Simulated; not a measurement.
**Sr3Hg: single points about a listed cell**

How do energy, forces, pressure and gap of Sr3Hg change under further strains and shifts, distortions that keep the symmetry? Each case is one self-consistent run.

Computed with an electronic-structure code (DFT PBE, scalar-relativistic, plane waves, PAW, unless a step's input says otherwise).

1 further run of the same task is left out (it didn't finish).

## 1. Starting point

It takes space group Pm-3m (No. 221, cubic). The conventional cell has a = 5.513 Å, b = 5.513 Å, c = 5.513 Å, α = 90.00°, β = 90.00°, γ = 90.00°. Sr (site symmetry 4/mmm) is surrounded by 8 Sr at 3.90 Å and 4 Hg at 3.90 Å. Hg (site symmetry m-3m) is surrounded by 12 Sr at 3.90 Å.

Structure file:

```xyz
4
Lattice="5.5130 0.0000 0.0000 0.0000 5.5130 0.0000 0.0000 0.0000 5.5130" Properties=species:S:1:pos:R:3 pbc="T T T"
Sr    2.7565    2.7565    0.0000
Sr    2.7565    0.0000    2.7565
Sr    0.0000    2.7565    2.7565
Hg    0.0000    0.0000    0.0000
```

The structure comes from the Materials Project (structure only).

## 2. A distortion that keeps the symmetry

Against the listed cell: strain xx, yy, zz, yz, xz, xy = -1.0, -1.0, -1.0, +0.0, +0.0, +0.0 %.

input.yaml reads:

```yaml
crystal:
  lattice:
    - [5.45919312, 0.0, 0.0]
    - [0.0, 5.45919312, 0.0]
    - [0.0, 0.0, 5.45919312]
  atoms:
    - { symbol: Sr, position: [0.5, 0.5, 0.0] }
    - { symbol: Sr, position: [0.5, 0.0, 0.5] }
    - { symbol: Sr, position: [0.0, 0.5, 0.5] }
    - { symbol: Hg, position: [0.0, 0.0, 0.0] }
basis:
  ecutwfc: 420
kpoints:
  mp_grid: { grid: [8, 8, 8] }
hamiltonian:
  xc: pbe
scf:
  occupations: { method: gaussian, width: 0.1 }
output:
  forces: true
  stress: true
  eigenvalues: true
  populations: true
```

On the command line:

```console
dft run input.yaml --threads 1 --pin off --max-ram 1331MiB --backend cpu --events-out ev --progress --plain --runs-dir out
```

What it wrote, shortened:

```text
Warning: RAYON_NUM_THREADS=1 ignored (pool sized by the plan → 1); use --threads N
[...]
Pseudopotentials: kind: paw
Pseudopotential: Sr, paw, valence charge 10, recommended cutoff 420 eV (normal), Sr.paw
Pseudopotential: Hg, paw, valence charge 20, recommended cutoff 420 eV (normal), Hg.paw
Functional definition: PBE
[...]
Crystal: 4 atoms, lattice volume = 162.699 Å³
Basis set: ecut = 420 eV, 3191 PW (Γ), exchange–correlation on 80×80×80 points (8 copies of the dense FFT grid, shifted against one another)
Bands: 30, of which v1, the nominal top of the filled ones, is band 25 counted from 1 (24 counted from 0)
Symmetry: 48 space group operations
Space group: Pm-3m (ITA 221), of the structure as read, at distance tolerance 5.5e-5 Å
k-points: 35 of 512
[...]
SCF iter   1: F=—  HF=-24446.560371 eV  |F-HF|=—  |Δ(HF+E_count)|=         —  Δρ=1.67e-3  dr2=6.42e-3  ethr=1.77e-3  ⟨swp⟩=9.4  Hψ=5337  notcnv=0
[...]
SCF iter   7: F=-24446.565622 eV  HF=-24446.565622 eV  |F-HF|=2.09e-8  |Δ(HF+E_count)|=   1.64e-8  Δρ=4.30e-6  dr2=5.44e-8  ethr=2.00e-10  ⟨swp⟩=5.8  Hψ=5227  notcnv=0
[...]
SCF converged after 7 iterations
Free energy (F): -24446.565622 eV
[...]
E sigma→0 (E₀):  -24446.547672 eV
Entropy (-TS):   -0.035899 eV (-8.975 meV/atom)
Fermi energy:    7.500572 eV
[...]
--- Forces (eV/Å), atoms counted from 1 ---
  atom   1  Sr     0.00000000    -0.00000000    -0.00000000
  atom   2  Sr    -0.00000000    -0.00000000    -0.00000000
  atom   3  Sr     0.00000000     0.00000000     0.00000000
  atom   4  Hg    -0.00000000     0.00000000    -0.00000000
[...]
--- Stress (GPa, compression-positive) ---
        0.384985       0.000000       0.000000
        0.000000       0.384985       0.000000
        0.000000       0.000000       0.384985
  P = ⅓ Tr σ = 0.3850 GPa (3.850 kbar)
--- Band table (eV; the first three rows and the last of 35) ---
[...]
--- Löwdin populations: 4 sites ---
  site symbol       q [e]
     0     Sr      9.3410
     1     Sr      9.3410
     2     Sr      9.3410
     3     Hg     19.7578
  spilling = 0.044383 (of n_electrons = 50.000000)
```

Wall time 21 s (1 thread of an x86-64 CPU, shared host); peak memory 0.46 GiB.

Per atom:

| atom | Löwdin electrons |
| --- | --- |
| Sr1 | 9.34 |
| Sr2 | 9.34 |
| Sr3 | 9.34 |
| Hg4 | 19.76 |

The Löwdin counts miss 2.22 of the 50 electrons, which the atomic orbitals do not span, so they are no charges.

## 3. A distortion that keeps the symmetry

The change: strain xx, yy, zz, yz, xz, xy = +0.2, +0.2, +0.2, +0.0, +0.0, +0.0 %.

Edit input.yaml of step 2 so:

```diff
@@ -2,5 +2,5 @@
   lattice:
-    - [5.45919312, 0.0, 0.0]
-    - [0.0, 5.45919312, 0.0]
-    - [0.0, 0.0, 5.45919312]
+    - [5.52628633, 0.0, 0.0]
+    - [0.0, 5.52628633, 0.0]
+    - [0.0, 0.0, 5.52628633]
   atoms:
@@ -22,2 +22 @@
   eigenvalues: true
-  populations: true
```

On the command line:

```console
dft run input.yaml --threads 1 --pin off --max-ram 1331MiB --backend cpu --events-out ev --progress --plain --runs-dir out
```

What it wrote, shortened:

```text
Warning: RAYON_NUM_THREADS=1 ignored (pool sized by the plan → 1); use --threads N
[...]
[... 4 set-up lines as earlier in the session ...]
[...]
Crystal: 4 atoms, lattice volume = 168.772 Å³
Basis set: ecut = 420 eV, 3287 PW (Γ), exchange–correlation on 80×80×80 points (8 copies of the dense FFT grid, shifted against one another)
Bands: 30, of which v1, the nominal top of the filled ones, is band 25 counted from 1 (24 counted from 0)
[... 2 set-up lines as earlier in the session ...]
k-points: 35 of 512
[...]
SCF iter   1: F=—  HF=-24446.564831 eV  |F-HF|=—  |Δ(HF+E_count)|=         —  Δρ=1.59e-3  dr2=5.72e-3  ethr=1.77e-3  ⟨swp⟩=9.3  Hψ=5293  notcnv=0
[...]
SCF iter   7: F=-24446.569803 eV  HF=-24446.569803 eV  |F-HF|=1.77e-8  |Δ(HF+E_count)|=   7.99e-9  Δρ=4.18e-6  dr2=4.88e-8  ethr=2.00e-10  ⟨swp⟩=7.9  Hψ=5043  notcnv=0
[...]
SCF converged after 7 iterations
Free energy (F): -24446.569803 eV
[...]
E sigma→0 (E₀):  -24446.551863 eV
Entropy (-TS):   -0.035880 eV (-8.970 meV/atom)
Fermi energy:    7.166749 eV
[...]
--- Forces (eV/Å), atoms counted from 1 ---
  atom   1  Sr    -0.00000000    -0.00000000     0.00000000
  atom   2  Sr    -0.00000000    -0.00000000     0.00000000
  atom   3  Sr     0.00000000     0.00000000     0.00000000
  atom   4  Hg    -0.00000000     0.00000000     0.00000000
[...]
--- Stress (GPa, compression-positive) ---
       -0.147615      -0.000000       0.000000
        0.000000      -0.147615       0.000000
       -0.000000       0.000000      -0.147615
  P = ⅓ Tr σ = -0.1476 GPa (-1.476 kbar)
--- Band table (eV; the first three rows and the last of 35) ---
[...]
```

It took 17 s on 1 thread of an x86-64 CPU, shared host; peak memory 0.47 GiB.

## 4. A change within the space group

What differs from the listed cell: strain xx, yy, zz, yz, xz, xy = -0.5, -0.5, -0.5, +0.0, +0.0, +0.0 %.

Edit input.yaml of step 3 so:

```diff
@@ -2,5 +2,5 @@
   lattice:
-    - [5.52628633, 0.0, 0.0]
-    - [0.0, 5.52628633, 0.0]
-    - [0.0, 0.0, 5.52628633]
+    - [5.4848837, 0.0, 0.0]
+    - [0.0, 5.4848837, 0.0]
+    - [0.0, 0.0, 5.4848837]
   atoms:
@@ -22 +22,2 @@
   eigenvalues: true
+  populations: true
```

On the command line:

```console
dft run input.yaml --threads 1 --pin off --max-ram 1331MiB --backend cpu --events-out ev --progress --plain --runs-dir out
```

What it wrote, shortened:

```text
Warning: RAYON_NUM_THREADS=1 ignored (pool sized by the plan → 1); use --threads N
[...]
[... 4 set-up lines as earlier in the session ...]
[...]
Crystal: 4 atoms, lattice volume = 165.007 Å³
Basis set: ecut = 420 eV, 3239 PW (Γ), exchange–correlation on 80×80×80 points (8 copies of the dense FFT grid, shifted against one another)
Bands: 30, of which v1, the nominal top of the filled ones, is band 25 counted from 1 (24 counted from 0)
[... 2 set-up lines as earlier in the session ...]
k-points: 35 of 512
[...]
SCF iter   1: F=—  HF=-24446.564399 eV  |F-HF|=—  |Δ(HF+E_count)|=         —  Δρ=1.64e-3  dr2=6.12e-3  ethr=1.77e-3  ⟨swp⟩=9.2  Hψ=5310  notcnv=0
[...]
SCF converged after 7 iterations
Free energy (F): -24446.569602 eV
[...]
E sigma→0 (E₀):  -24446.551658 eV
Entropy (-TS):   -0.035888 eV (-8.972 meV/atom)
Fermi energy:    7.370867 eV
[...]
--- Forces (eV/Å), atoms counted from 1 ---
  atom   1  Sr     0.00000000    -0.00000000    -0.00000000
  atom   2  Sr    -0.00000000    -0.00000000    -0.00000000
  atom   3  Sr     0.00000000    -0.00000000     0.00000000
  atom   4  Hg    -0.00000000     0.00000000    -0.00000000
[...]
--- Stress (GPa, compression-positive) ---
        0.170796       0.000000      -0.000000
        0.000000       0.170796       0.000000
        0.000000       0.000000       0.170796
  P = ⅓ Tr σ = 0.1708 GPa (1.708 kbar)
--- Band table (eV; the first three rows and the last of 35) ---
[...]
--- Löwdin populations: 4 sites ---
  site symbol       q [e]
     0     Sr      9.3451
     1     Sr      9.3451
     2     Sr      9.3451
     3     Hg     19.7615
  spilling = 0.044063 (of n_electrons = 50.000000)
```

Wall time 23 s (1 thread of an x86-64 CPU, shared host); peak memory 0.46 GiB.

Site by site:

| atom | Löwdin electrons |
| --- | --- |
| Sr1 | 9.35 |
| Sr2 | 9.35 |
| Sr3 | 9.35 |
| Hg4 | 19.76 |

The Löwdin counts miss 2.20 of the 50 electrons, which the atomic orbitals do not span, so they are no charges.

## 5. Summary of results

| step | case | energy (meV/atom) | pressure (GPa) | largest force (eV/Å) | gap on the mesh (eV) |
| --- | --- | --- | --- | --- | --- |
| 2 | a distortion that keeps the symmetry | +0.0 | 0.4 | 0.00 | 0.00 |
| 3 | a distortion that keeps the symmetry | -1.0 | -0.1 | 0.00 | 0.00 |
| 4 | a change within the space group | -1.0 | 0.2 | 0.00 | 0.00 |

Energies are counted from step 2, with the smearing taken to zero. A gap of 0.00 means none on the mesh at this level.

**Reading.** The distorted cells of the listed formula and level show no gap on the mesh. Spin-orbit coupling is left out for Hg.
